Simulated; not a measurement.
# Ru in [Kr] 4d7 5s1: an all-electron calculation

What are the levels of neutral ruthenium, how large are its shells, and how does its energy divide?

Program: a radial shooting solver on a logarithmic mesh, Libxc functionals. Level of theory: scalar-relativistic Kohn-Sham, LDA (Slater exchange, Perdew-Wang correlation), spin-polarised, spherical densities, finite nucleus; open shells are filled with parallel spins first. These are calculated values, not measurements, unless marked.

**Measured values to compare with.**

From NIST: ionisation energy of Ru 7.3605 eV.

The runs below are set against these values where they give the same quantity.

## Step 1: The atom as given

| Quantity | Value |
| --- | --- |
| element | ruthenium (Z = 44) |
| charge | 0 |
| electrons | 44 |
| configuration | [Kr] 4d7 5s1 |
| nuclear rms radius | 4.4809 fm |

Outer shells as boxes (Hund's rule):

Ru
```
[Kr] core
4d [↑↓][↑↓][↑ ][↑ ][↑ ]
5s [↑ ]
```

In the logs a row gives level, spin channel, occupation and eigenvalue; Etot, Ekin, Encl (electron-nucleus), Eh (Hartree) and Exc are energies, all in hartree; err is the last residual, it the number of iterations.

## Step 2: Self-consistent calculation

The run's settings:

```text
Z 44
configuration [Kr] 4d7 5s1
relativity scalar-relativistic
functional lda,pw
spin polarised
nucleus finite rms 4.4809 fm
c 137.035999084
```

On the command line:

```
$ python run_ks.py task.json out
```

All runs below come from this command, one after another.

What it wrote:

```text
1s      1   1.0000        -805.08300693
2s      1   1.0000        -115.78357438
2p      1   3.0000        -103.77282348
3s      1   1.0000         -20.36592871
3p      1   3.0000         -16.41948674
3d      1   5.0000         -10.04837906
4s      1   1.0000          -2.83124531
4p      1   3.0000          -1.73384355
4d      1   5.0000          -0.22375618
5s      1   1.0000          -0.18252882
1s      2   1.0000        -805.08210607
2s      2   1.0000        -115.76936282
2p      2   3.0000        -103.76158920
3s      2   1.0000         -20.35540044
3p      2   3.0000         -16.40807120
3d      2   5.0000         -10.03340749
4s      2   1.0000          -2.76693869
4p      2   3.0000          -1.66591952
4d      2   2.0000          -0.15377702
5s      2   0.0000          -0.13536852
Etot -4526.267630331622
Ekin 4679.097213918667
Encl -10923.367271388503
Eh 1846.9229602576866
Exc -128.9205331194737
err 5.9005913255282295e-09
it 14
```

Residual by iteration: 2.1e+00, 1.3e+00, 3.4e-01, 5.3e-02, 2.9e-02, 1.3e-02, 2.6e-03, 3.8e-04, 1.6e-04, 4.9e-06, 6.0e-08, 2.5e-08, 5.9e-09, 5.9e-09.

## Step 3: Orbitals and density

From the orbitals of this run (lengths in bohr):

```
  level  occupation  energy (eV)      <r>  outermost maximum (interpolated)  90 % within  nodes
  1s up           1       -21907  0.03347                            0.0217       0.0600      0
1s down           1       -21907  0.03347                            0.0217       0.0600      0
  2s up           1      -3150.6   0.1458                             0.123        0.225      1
2s down           1      -3150.2   0.1458                             0.123        0.225      1
  2p up           3      -2823.8   0.1270                            0.0983        0.207      0
2p down           3      -2823.5   0.1270                            0.0983        0.207      0
  3s up           1      -554.19   0.4035                             0.362        0.596      2
3s down           1      -553.90   0.4034                             0.362        0.595      2
  3p up           3      -446.80   0.4036                             0.355        0.609      1
3p down           3      -446.49   0.4035                             0.355        0.609      1
  3d up           5      -273.43   0.3845                             0.301        0.612      0
3d down           5      -273.02   0.3843                             0.301        0.612      0
  4s up           1      -77.042    1.019                             0.913         1.48      3
4s down           1      -75.292    1.016                             0.912         1.48      3
  4p up           3      -47.180    1.129                             0.982         1.68      2
4p down           3      -45.332    1.126                             0.979         1.67      2
  4d up           5       -6.089    1.692                              1.22         2.78      1
  5s up           1       -4.967    3.262                              2.69         4.91      4
4d down           2       -4.184    1.734                              1.21         2.89      1
5s down           0       -3.684    3.483                              2.78         5.33      4
```

Radial density 4πr²ρ:

```
r (bohr)  4πr²ρ (e/bohr)
 0.00154           2.111
 0.00239           4.507
 0.00371           9.233
 0.00576           17.74
 0.00895           30.87
  0.0139           46.21
  0.0216           55.60
  0.0335           51.93
  0.0520           48.28
  0.0808           63.71
   0.125           65.66
   0.195           45.26
   0.302           54.03
   0.469           33.95
   0.729           13.51
    1.13           12.96
    1.76           5.131
    2.73           1.456
    4.24          0.3208
    6.58         0.02557
```

Electron localisation function: r (bohr), ELF and a bar.

```
  0.00114  1.00 ##############################
  0.00178  1.00 ##############################
  0.00276  1.00 ##############################
  0.00429  1.00 ##############################
  0.00665  1.00 ##############################
   0.0103  1.00 ##############################
   0.0160  0.99 ##############################
   0.0249  0.90 ###########################
   0.0387  0.46 ##############
   0.0601  0.36 ###########
   0.0933  0.73 ######################
    0.145  0.59 ##################
    0.225  0.34 ##########
    0.349  0.77 #######################
    0.542  0.40 ############
    0.842  0.48 ###############
     1.31  0.70 #####################
     2.03  0.33 ##########
     3.15  0.27 ########
     4.89  0.19 ######
     7.60  0.02 #
```

Slater integrals of the outer shells (eV):

```
integral  shells   value
      F0  5s, 5s   7.541
      F0  5s, 4d   9.177
      G2  5s, 4d   1.873
      F0  5s, 4p   9.650
      G1  5s, 4p   0.548
      F0  5s, 4s   9.728
      G0  5s, 4s   0.349
      F0  4d, 4d  14.779
      F2  4d, 4d   7.119
      F4  4d, 4d   4.571
```

X-ray form factor f at sin θ/λ (1/Å): 0.05: 43.08, 0.15: 37.92, 0.25: 32.32, 0.4: 25.80, 0.6: 20.41, 1: 13.94, 1.5: 8.52.

## Step 4: What came out

```
                        quantity                   value
                    total energy     -4526.26763 hartree
exchange-correlation share of it                  2.85 %
                            −T/E                  1.0338
          highest occupied level      4d down, -4.184 eV
    most extended occupied level  5s up, <r> = 3.26 bohr
 radius at density 0.001 e/bohr³               4.47 bohr
    maxima of the radial density                       4
         ionisation energy, NIST         7.361 (exp.) eV
```

**Reading.** The radial density shows 4 maxima for 5 occupied principal shells; where shells overlap, one shows as a shoulder or not at all. Relativity lifts −T/E to 1.034. Minus the highest eigenvalue, 4.184 eV, is 57 % of the tabulated ionisation energy (7.361 eV); the potential of a semilocal functional falls off too fast, so its top eigenvalue is too shallow. Open shells are spherical and high-spin; term and fine-structure splittings are not resolved.

Run time: the run behind this needed 0.25 s (wall time) on one thread (processor not recorded).
